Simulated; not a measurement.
# MgZn5 (P-6m2): test of the smearing width, by script

How much does the smearing width move the energy of MgZn5 (P-6m2)? A script is to give a test of the smearing width; the system is MgZn5 (P-6m2).

All numbers are computed with an electronic-structure code, driven from Python. Level of theory: DFT r2SCAN, plane waves, PAW.

### 1 The system

Symmetry: P-6m2, No. 187, hexagonal system. The conventional cell has a = 2.797 Å, b = 2.797 Å, c = 14.373 Å, α = 90.00°, β = 90.00°, γ = 120.00°. Mg (site symmetry -6m2) is surrounded by 6 Mg at 2.80 Å and 6 Zn at 2.99 Å. Around Zn (site symmetry 3m) lie 9 Zn at 2.80 to 2.83 Å and 3 Mg at 2.99 Å. Around Zn (site symmetry 3m) lie 12 Zn at 2.80 to 2.85 Å. Around Zn (site symmetry -6m2) lie 12 Zn at 2.80 to 2.85 Å.

No structure file is read: the coordinates are typed or built in the script.

### 2 The script

Input file smear.py:

```python
import dft as az
from tabulate import tabulate

lattice = az.Lattice.of(
    [2.79726564, 0.0, 0.0],
    [-1.39863282, 2.4225031, 0.0],
    [0.0, 0.0, 14.372677],
)
sites = [
    ('Mg', [2 / 3, 1 / 3, 0.0]),
    ('Zn', [0.0, 0.0, 0.824952]),
    ('Zn', [2 / 3, 1 / 3, 0.663621]),
    ('Zn', [0.0, 0.0, 0.5]),
    ('Zn', [2 / 3, 1 / 3, 0.336379]),
    ('Zn', [0.0, 0.0, 0.175048]),
]
xtal = az.Crystal(lattice=lattice)
for symbol, position in sites:
    xtal = xtal.atom(symbol, position)

job = xtal.calculation()
job = job.functional('r2scan').pseudopotentials('paw')
job = job.basis(20 * az.Ha).kpoints(9, 9, 2)

rows = []
for value in [0.3, 0.2, 0.1, 0.05]:
    r = job.occupations('cold', width=value).run(threads=1, pin='off').report
    rows.append((value, r['free_energy_ev'] / len(r['lattice']['sites']), r['n_iterations'], r['n_kpoints']))

print(tabulate(rows, headers=['width (eV)', 'F/atom (eV)', 'iterations', 'k-points'], floatfmt='.4f', tablefmt='grid'))

for row in rows[:-1]:
    shift = 1000 * (row[1] - rows[-1][1])
    print(f'{row[0]}: {shift:+.2f} meV/atom' + ('  (within 1 meV)' if abs(shift) < 1 else ''))
```

### 3 Launch

Started as:

```sh
$ python smear.py
```

Standard output:

```text
+--------------+---------------+--------------+------------+
|   width (eV) |   F/atom (eV) |   iterations |   k-points |
+==============+===============+==============+============+
|       0.3000 |    -3092.3707 |           10 |         24 |
+--------------+---------------+--------------+------------+
|       0.2000 |    -3092.3710 |            9 |         24 |
+--------------+---------------+--------------+------------+
|       0.1000 |    -3092.3713 |           10 |         24 |
+--------------+---------------+--------------+------------+
|       0.0500 |    -3092.3717 |           11 |         24 |
+--------------+---------------+--------------+------------+
0.3: +1.00 meV/atom
0.2: +0.68 meV/atom  (within 1 meV)
0.1: +0.35 meV/atom  (within 1 meV)
```

It took 64 s on 1 thread of Arm Neoverse V2, shared host; peak memory 0.63 GiB.

### 4 The runs side by side

From the records of these 4 runs:

| run | width (eV) | energy from run 4 (meV/atom) | the same at zero width (meV/atom) | SCF cycles | CPU time (s) |
| --- | --- | --- | --- | --- | --- |
| 1 | 0.3 | 1.00 | 0.92 | 10 | 16 |
| 2 | 0.2 | 0.68 | 0.56 | 9 | 15 |
| 3 | 0.1 | 0.35 | 0.31 | 10 | 15 |
| 4 | 0.05 | 0.00 | 0.00 | 11 | 18 |

Energies are free energies F = E - TS of the smeared occupations. 

### 5 Outcome

| quantity | value |
| --- | --- |
| runs compared | 4 |
| last run but one, from the last | +0.35 meV/atom |
| within 5 meV/atom of the last run from | 0.3 |

**Reading.** Going from 0.05 to 0.3 eV changes F by +1.0 meV an atom. This scheme is built to cancel the term in the square of the width, so the shifts stay small and are partly the mesh's error. What to keep in mind:
- For a metal this k-point mesh is coarse: on a finer one energies can move by several to tens of meV an atom and pressures by half a GPa or more, differences at one mesh by less.
- The narrowest width needs the finest mesh, so the last row is no converged reference.
- This cell is a computed structure, which may not be the phase found in nature.
